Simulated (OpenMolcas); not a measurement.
# Tc²⁺ among point charges: CASSCF and CASPT2 levels and susceptibility

How does a field of 6 point charges split the states of Tc²⁺, and what χT follows?

Method: state-averaged CASSCF and CASPT2, spin-orbit coupling by RASSI with atomic mean-field integrals. Code: OpenMolcas 26.06.

## (1) What is computed

| Property | Result |
| --- | --- |
| Species | Tc²⁺ (technetium, Z = 43, 41 electrons) |
| Basis | ANO-RCC-VTZP [7s6p4d2f1g], 68 functions |
| Scalar Hamiltonian | DKH2, point nucleus |
| Inactive shells | 1s 2s 2p 3s 3p 3d 4s 4p |
| Active space | 5 electrons in 5 orbitals (4d) |
| Some configurations of this space | 4d⁵ |
| Orbitals | optimised for each spin and parity, averaged over all roots |

The outer shells:

4d5
```
4d [↑ ][↑ ][↑ ][↑ ][↑ ]
```

The ion sits among 6 point charges of -1.7 e arranged as an octahedron (Oh), 2.23 Å from the ion.

Each step is its own input file, run in one work folder so that later steps find the files of earlier ones. Labels, J, g values, rates, χT and fits are worked out afterwards by a script from the matrices that RASSI stores. The input lists half of the charges; inversion (Group=XYZ) makes the rest.

## (2) One- and two-electron integrals

Input file a.inp:

```
&GATEWAY
Coord
1

Tc 0.0 0.0 0.0
Basis=ANO-RCC-VTZP
Group=XYZ
NoMove
AngMom=0.0 0.0 0.0
AMFI
XField
3 Angstrom 0
2.230000 0.000000 0.000000 -1.700000
0.000000 2.230000 0.000000 -1.700000
0.000000 0.000000 2.230000 -1.700000
&SEWARD
```

Started as:

```bash
> OMP_NUM_THREADS=1 MOLCAS_MEM=1689 MOLCAS_PROJECT=a pymolcas a.inp > a.log
```

The program printed:

```text
Basis set label: TC.ANO-RCC...7S6P4D2F1G.

      Electronic valence basis set:
      ------------------
      Associated Effective Charge  43.000000 au
      Associated Actual Charge     43.000000 au
      Nuclear Model: Point charge

      Shell  nPrim  nBasis  Cartesian Spherical Contaminant
         s      21       7        X
         p      18       6        X
         d      13       4                 X
         f       6       2                 X
         g       4       1                 X
                  Relativistic Douglas-Kroll-Hess integrals:
                    - DKH order of Hamiltonian: 2
                    - DKH order of Properties : 0
                  Atomic mean-field integrals
```

## (3) Reference wave functions, sextets of even parity, 1 root

Input file a.inp:

```
&RASSCF
FileOrb=start.orb
Symmetry=1
Spin=6
nActEl=5 0 0
Inactive=9 9
Ras2=5 0
CIRoot=1 1 1
SDav=1
CIMx=300
Iter=120 100
PrWF=0.3
OrbListing=Nothing
MaxOrb=0
>>> COPY $Project.JobIph JOB001
```

start.orb holds the contracted functions of the basis, ordered by shell, or the orbitals of the step before.

The program printed, cut to the lines that bear on the results:

```text
[...]
      Number of active orbitals                  5
[...]
      Spin quantum number                      2.5
[...]
      Active orbitals                            5   0
[...]
      Number of CSFs                             1
      Number of root(s) required                 1
[...]
      Convergence after 11 iterations
[...]
      Natural orbitals and occupation numbers for root  1
      sym 1:   1.000000   1.000000   1.000000   1.000000   1.000000
::    RASSCF root number  1 Total energy:  -4286.61254374
```

## (4) Reference wave functions, quartets of even parity, 24 roots

Input file a.inp:

```
&RASSCF
FileOrb=start.orb
Symmetry=1
Spin=4
nActEl=5 0 0
Inactive=9 9
Ras2=5 0
CIRoot=24 24 1
SDav=24
CIMx=300
Iter=120 100
PrWF=0.3
OrbListing=Nothing
MaxOrb=0
>>> COPY $Project.JobIph JOB002
```

The program printed, cut to the lines that bear on the results:

```text
[...]
      Number of active orbitals                  5
[...]
      Spin quantum number                      1.5
[...]
      Active orbitals                            5   0
[...]
      Number of CSFs                            24
      Number of root(s) required                24
[...]
      Convergence after  9 iterations
[...]
      Natural orbitals and occupation numbers for root  1
      sym 1:   1.932479   1.002843   0.996579   1.000609   0.067490
      Natural orbitals and occupation numbers for root  2
      sym 1:   1.014390   1.094792   0.896045   1.838399   0.156373
      Natural orbitals and occupation numbers for root  3
      sym 1:   1.014455   1.838895   0.155883   1.094217   0.896550
::    RASSCF root number  1 Total energy:  -4286.52958702
::    RASSCF root number  2 Total energy:  -4286.52958702
::    RASSCF root number  3 Total energy:  -4286.52958702
[...]
::    RASSCF root number 21 Total energy:  -4286.42381250
::    RASSCF root number 22 Total energy:  -4286.41119229
::    RASSCF root number 23 Total energy:  -4286.41119229
::    RASSCF root number 24 Total energy:  -4286.41119229
```

## (5) Reference wave functions, doublets of even parity, 75 roots

Input file a.inp:

```
&RASSCF
FileOrb=start.orb
Symmetry=1
Spin=2
nActEl=5 0 0
Inactive=9 9
Ras2=5 0
CIRoot=75 75 1
SDav=75
CIMx=300
Iter=120 100
PrWF=0.3
OrbListing=Nothing
MaxOrb=0
>>> COPY $Project.JobIph JOB003
```

The program printed, cut to the lines that bear on the results:

```text
[...]
      Number of active orbitals                  5
[...]
      Spin quantum number                      0.5
[...]
      Active orbitals                            5   0
[...]
      Number of CSFs                            75
      Number of root(s) required                75
[...]
      Convergence after  9 iterations
[...]
      Natural orbitals and occupation numbers for root  1
      sym 1:   0.044444   1.866580   1.073272   1.866638   0.149067
      Natural orbitals and occupation numbers for root  2
      sym 1:   0.086143   1.019407   1.903598   1.920505   0.070347
      Natural orbitals and occupation numbers for root  3
      sym 1:   0.086123   1.920542   1.903688   1.019327   0.070320
::    RASSCF root number  1 Total energy:  -4286.50097628
::    RASSCF root number  2 Total energy:  -4286.50097628
::    RASSCF root number  3 Total energy:  -4286.50097628
[...]
::    RASSCF root number 27 Total energy:  -4286.42381487
::    RASSCF root number 28 Total energy:  -4286.42381487
::    RASSCF root number 29 Total energy:  -4286.42286959
::    RASSCF root number 30 Total energy:  -4286.42286959
```

## (6) State interaction with spin-orbit coupling

Input file a.inp:

```
&RASSI
NrOfJobIphs=3 1 24 75
1
1 2 3 4 5 6 7 8 9 10 11 12 13 14 15 16 17 18 19 20 21 22 23 24
1 2 3 4 5 6 7 8 9 10 11 12 13 14 15 16 17 18 19 20 21 22 23 24 25 26 27
28 29 30 31 32 33 34 35 36 37 38 39 40 41 42 43 44 45 46 47 48 49 50 51
52 53 54 55 56 57 58 59 60 61 62 63 64 65 66 67 68 69 70 71 72 73 74 75
IphNames
JOB001
JOB002
JOB003
EJob
SpinOrbit
DIPRint=1.0
SOCoupling=1000.0
Subsets=2
Property=9
'ANGMOM' 1 'ANGMOM' 2 'ANGMOM' 3 'MLTPL  1' 1 'MLTPL  1' 2 'MLTPL  1' 3
'AMFI' 1 'AMFI' 2 'AMFI' 3
SOProperty=3
'ANGMOM' 1 'ANGMOM' 2 'ANGMOM' 3
```

The program printed, cut to the lines that bear on the results:

```text
SPIN-FREE ENERGIES:
  (Shifted by EMIN (a.u.) =      -4286.6125437374)
 SF State       Relative EMIN(au)   Rel lowest level(eV)    D:o, cm**(-1)      L_eff
     1             0.0000000000        0.0000000000              0.0000         0.0
     2             0.0829567200        2.2573673495          18206.8955         3.2
     3             0.0829567200        2.2573673495          18206.8955         3.2
     4             0.0829567200        2.2573673495          18206.8955         3.2
     5             0.0989228237        2.6918271631          21711.0503         3.8
     6             0.0989228237        2.6918271631          21711.0503         3.8
     7             0.0989228237        2.6918271631          21711.0503         3.8
     8             0.1085085104        2.9526669872          23814.8653         3.9
     9             0.1085085104        2.9526669872          23814.8653         3.9
    10             0.1101470712        2.9972544990          24174.4879         4.0
[...]
Eigenvalues of complex Hamiltonian:
   -----------------------------------
  (Shifted by EMIN (a.u.) =      -4286.6125437374)
 SO State       Relative EMIN(au)   Rel lowest level(eV)    D:o, cm**(-1)     J-value
     1            -0.0006545771        0.0000000000              0.0000         2.0
     2            -0.0006545771        0.0000000000              0.0000         2.0
     3            -0.0006539667        0.0000166109              0.1340         1.5
     4            -0.0006539667        0.0000166109              0.1340         2.4
     5            -0.0006539667        0.0000166109              0.1340         2.1
     6            -0.0006539667        0.0000166109              0.1340         1.8
     7             0.0806657424        2.2128386251          17847.7472         3.0
     8             0.0806657424        2.2128386251          17847.7472         3.0
     9             0.0816854158        2.2405853517          18071.5396         3.0
    10             0.0816854158        2.2405853517          18071.5396         3.0
    11             0.0816854159        2.2405853519          18071.5396         3.1
[...]
```

These steps: 24 s of run time, 1 thread of Arm Neoverse V2, shared host.

States without spin-orbit coupling:

```csv
state,degeneracy,E (cm-1),free-ion L (%)
6A1,1,0,S (100)
4T1,3,18207,G (63)
4T2,3,21711,G (83)
4E,2,23815,G (99)
4A1,1,24174,G (100)
2T2,3,24486,I (40)
4T2,3,27045,D (80)
2A2,1,28762,I (63)
2T1,3,29585,I (69)
4E,2,29907,D (99)
2T2,3,30193,I (64)
2E,2,31387,I (63)
4T1,3,32559,P (59)
2A1,1,34205,I (99)
2E,2,35575,D (50)
2T2,3,35844,I (56)
2T1,3,36068,F (46)
2T2,3,39358,G (47)
4T1,3,40205,F (84)
2A1,1,40951,G (95)
2T1,3,41421,H (72)
4A2,1,41422,F (100)
2E,2,41629,G (75)
2A2,1,42412,F (70)
```

With spin-orbit coupling:

```
E (cm-1)  Degeneracy  Label  2S+1               g
     0.0           2     Γ7     6  3.33 3.33 3.33
     0.1           4     Γ8     6                
   17848           2     Γ7     4  2.35 2.35 2.35
   18072           4     Γ8     4                
   18230           4     Γ8     4                
   18398           2     Γ6     4  2.87 2.87 2.87
   21269           2     Γ7     4  1.84 1.84 1.84
   21496           4     Γ8     4                
   21889           2     Γ6     4  3.75 3.75 3.75
   21920           4     Γ8     4                
   23738           2     Γ7     4  2.16 2.16 2.16
   23766           4     Γ8     4                
   23853           2     Γ6     4  1.51 1.51 1.51
   23959           2     Γ7     2  2.61 2.61 2.61
   24138           4     Γ8     4                
   25067           4     Γ8     2                
   26555           4     Γ8     4                
   26656           2     Γ6     4  2.11 2.11 2.11
   27343           4     Γ8     4                
   27455           2     Γ7     4  3.60 3.60 3.60
   29272           2     Γ7     2  3.16 3.16 3.16
   29334           4     Γ8     2                
   29672           2     Γ7     4  2.03 2.03 2.03
   29747           2     Γ6     4  0.93 0.93 0.93
```

The table of states holds 24 of 43 computed; the rest, higher up, is left out. Principal g values are given for doublets only; a zero marks a field direction without first-order Zeeman splitting.

Powder χT (cm³ K/mol): 4.37 at 2 K, 4.38 at 5 K, 4.38 at 10 K, 4.38 at 20 K, 4.38 at 50 K, 4.38 at 100 K, 4.38 at 150 K, 4.38 at 200 K, 4.38 at 250 K, 4.38 at 300 K.

A ligand-field fit to the states below 45000 cm-1 gives 10Dq = 7866 cm-1, B = 804 cm-1 and C = 3142 cm-1 (C/B = 3.91), with a deviation of 322 cm-1.

[end of part 1 of 2]
